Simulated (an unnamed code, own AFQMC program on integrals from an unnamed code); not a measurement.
# TiO2+ (doublet): quantum Monte Carlo beside coupled cluster as a vertical ion, def2-TZVP, part 2 of 2

unnamed code, Gaussian basis, and an in-house AFQMC program on its integrals; all values are calculated; def2-TZVP, frozen cores. The steps go on from the part before.

### 12 CCSD(T) on ROHF

Input file in.yaml:

```yaml
crystal:
  periodic: [false, false, false]
  atoms:
    - {symbol: O, position_ang: [0.904148, 0.920467, 0.432723]}
    - {symbol: Ti, position_ang: [0.136562, -0.497629, 0.335465]}
    - {symbol: O, position_ang: [-1.040720, -0.422848, -0.768188]}
basis:
  gaussian: {orbitals: def2-TZVP}
total_charge: 1
magnetization: {spin_polarized: false, initial_magnetization: 1}
correlation: {method: ccsd_t, electrons: outside_noble_gas, hamiltonian_folder: ham}
```

The run is started by

```bash
$ dft run in.yaml --threads 1 --pin off --events-out ev --progress --plain --max-ram 16896MiB --backend cuda --devices 0, --max-vram 18GiB
```

Output, cut to the lines that bear on the results:

```text
Functional definition: HF
  name "HF"
  cite "Fock, Z. Phys. 61, 126 (1930) doi:10.1007/BF01340294"
  parent pbe
[...]
816 factors; integrals over basis functions are off by at most 6.8e-4 eV
[...]
mean field -27152.85516702 eV, -997.8490225217 hartree, gradient 2.2e-6 eV, S^2 0.750000; 15 other end points of the search recorded, 0 dependent functions left out
[...]
determinant -27152.85516702 eV, -997.8490225217 hartree, with singles and doubles -27168.79523632 eV, -998.4348092641 hartree
determinant -27152.22353499 eV, -997.8258104727 hartree, with singles and doubles -27167.72045868 eV, -998.3953119141 hartree
determinant -27152.20784628 eV, -997.8252339231 hartree, with singles and doubles -27167.93819190 eV, -998.4033134623 hartree
determinant -27152.11402342 eV, -997.8217859966 hartree, with singles and doubles -27169.07305662 eV, -998.4450189718 hartree
[...]
determinant -27152.85516702 eV, -997.8490225217 hartree, with singles and doubles -27168.89167205 eV, -998.4383532117 hartree
determinant -27152.11402342 eV, -997.8217859966 hartree, with singles and doubles -27169.00251102 eV, -998.4424264687 hartree
[...]
unrestricted determinant -27153.85498236 eV, -997.8857650578 hartree, S^2 1.2853
11 core orbitals not correlated: weight in the atoms' cores, before any rotation towards them, 0.971 or more for the frozen orbitals, at most 0.024 for the correlated occupied ones
reference -27152.11402342 eV, -997.8217859966 hartree; 8, 7 occupied and 88, 89 virtual orbitals, 816 factors
second order -18.21392889 eV of doubles, -0.43016711 eV of singles
cycle   1  -15.77978740 eV  change    6.9e-1 eV  update   1.8e-1
[...]
cycle  19  -16.88849518 eV  change   -2.5e-6 eV  update   3.7e-6
perturbative correction -1.45352494 eV, -0.0534160562 hartree
WARN: these amplitudes may be one of several solutions (largest doubles amplitude 0.08, level shift 4.77 eV)
Total energy: -27170.45604353 eV, -998.4958428033 hartree
```

Run time: 18 s. Hardware: 1 × NVIDIA H100 80GB HBM3 with 1 thread of AMD EPYC 7R13 (Zen 3), shared host; peak host memory 2 GiB.

From the report: correlation -18.3420 eV; T1 0.052; largest double amplitude 0.08. The report flags that the cluster equations may have other roots.

This run also writes the integrals to the folder ham.

### 13 Phaseless AFQMC, CISD trial on ROHF

It reads the integrals that the CCSD(T) run on this determinant wrote.

The run is started by

```bash
$ afqmc ham --method phaseless --trial cisd --walkers 1000 --populations 20 --least-time 60 --time-step 0.005 --steps-per-block 50 --equilibration-blocks 40 --max-blocks 4000 --target-error 0.00023 --factor-cut 1e-05 --start spin_pure --seed 4212 --release-times 0.24,0.6,1.2,1.8,2.6 --release-step 0.04 --release-every 4 --taylor-order 6
```

Output:

```text
orbitals 96  electrons 8 7  factors 760 of 816
reference energy -997.82178600 Eh
CCSD correlation -0.62064071 Eh in 19 cycles, weight of the determinant in the CISD state 0.7736
energy of the start -998.442450 Eh
 block  time / (1/Eh)  mean weight  energy / Eh
     1     0.250  1.0003  -998.437217
     2     0.500  0.9999  -998.453037
     3     0.750  1.0007  -998.466615
     4     1.000  0.9988  -998.474989
     5     1.250  0.9992  -998.479491
     6     1.500  0.9992  -998.482774
     7     1.750  1.0008  -998.487750
     8     2.000  1.0017  -998.492408
     9     2.250  1.0002  -998.504581
    10     2.500  0.9994  -998.496853
    17     4.250  0.9995  -998.492241
    25     6.250  0.9999  -998.487896
    33     8.250  1.0003  -998.490545
    41    10.250  1.0003  -998.500586
    49    12.250  0.9992  -998.478579
    57    14.250  0.9994  -998.502617
    65    16.250  1.0003  -998.509062
    73    18.250  1.0006  -998.499736
    81    20.250  1.0000  -998.497661
    89    22.250  0.9995  -998.489520
    97    24.250  1.0006  -998.492160
   105    26.250  1.0006  -998.488244
   113    28.250  1.0001  -998.490488
   121    30.250  0.9999  -998.486676
   129    32.250  1.0012  -998.497157
   137    34.250  0.9989  -998.490757
   145    36.250  0.9997  -998.495797
   153    38.250  1.0008  -998.488676
   161    40.250  1.0003  -998.497912
   169    42.250  0.9991  -998.486204
   177    44.250  1.0014  -998.491844
   185    46.250  0.9992  -998.498241
   193    48.250  0.9986  -998.492159
   201    50.250  1.0003  -998.495441
   209    52.250  1.0014  -998.498856
   217    54.250  0.9993  -998.496158
   225    56.250  0.9995  -998.498571
   233    58.250  0.9986  -998.498817
   241    60.250  0.9987  -998.486935
   249    62.250  1.0010  -998.490671
   257    64.250  0.9991  -998.487978
   265    66.250  0.9988  -998.496819
   273    68.250  1.0007  -998.480735
   281    70.250  0.9992  -998.494371
   289    72.250  0.9999  -998.513021
   297    74.250  0.9991  -998.502084
   305    76.250  0.9994  -998.491336
   313    78.250  0.9989  -998.499264
   321    80.250  1.0012  -998.492530
   329    82.250  1.0011  -998.483634
   337    84.250  0.9993  -998.485461
   345    86.250  0.9991  -998.485749
   353    88.250  0.9996  -998.495832
error from the spread of 20 populations
released: time / (1/Eh)  energy / Eh  error  mean overlap
  0.24  -998.494679  0.000828  0.9944
  0.60  -998.481249  0.014799  0.9839
  1.20  -998.499242  0.003588  0.9766
  1.80  -998.501518  0.003819  0.9505
  2.60  -998.492226  0.003979  0.9607
energy -998.493413 +/- 0.000469 Eh
```

Energy -27170.3899 ± 0.0128 eV. Caveats: constraint bias not in the error; error above the target; other roots.

### 14 AFQMC on the ladder

On the UHF determinant, counted from CCSD(T) (a yardstick, not exact):

```csv
level,energy (eV),from CCSD(T) (kJ/mol),statistical error (kJ/mol)
HF,-27153.8550,+1595.2,
MP2,-27168.0965,+221.1,
CCSD,-27169.2774,+107.1,
CCSD(T),-27170.3876,0.0,
"Phaseless AFQMC, CISD trial, step 0.005, 1000 walkers",-27170.4777,-8.7,1.1
```

On the ROHF determinant, counted from CCSD(T) (a yardstick, not exact):

```csv
level,energy (eV),from CCSD(T) (kJ/mol),statistical error (kJ/mol)
HF,-27152.1140,+1769.7,
MP2,-27170.7581,-29.1,
CCSD,-27169.0025,+140.2,
CCSD(T),-27170.4560,0.0,
"Phaseless AFQMC, CISD trial, step 0.005, 1000 walkers",-27170.3899,+6.4,1.2
```

The functionals' totals stand on their own zeros and serve differences with other points: PBE -27192.954 eV; r2SCAN -27199.950 eV; PBE0 -27192.265 eV; B3LYP -27202.534 eV; wB97M-V -27199.204 eV; B2PLYP -27193.021 eV.

### 15 Summary of results

What follows sums up all 2 parts.

| quantity | value |
| --- | --- |
| Phaseless AFQMC, CISD trial on UHF from CCSD(T) | -8.7 ± 1.1 kJ/mol |
| Phaseless AFQMC, CISD trial on ROHF from CCSD(T) | +6.4 ± 1.2 kJ/mol |

On UHF the phaseless walk with the CISD trial lies -8.7 kJ/mol from CCSD(T), 8 times its error bar. On ROHF the phaseless walk with the CISD trial lies +6.4 kJ/mol from CCSD(T), 5 times its error bar. Error bars are statistical and leave out the constraint, the time step and what remains of the start.
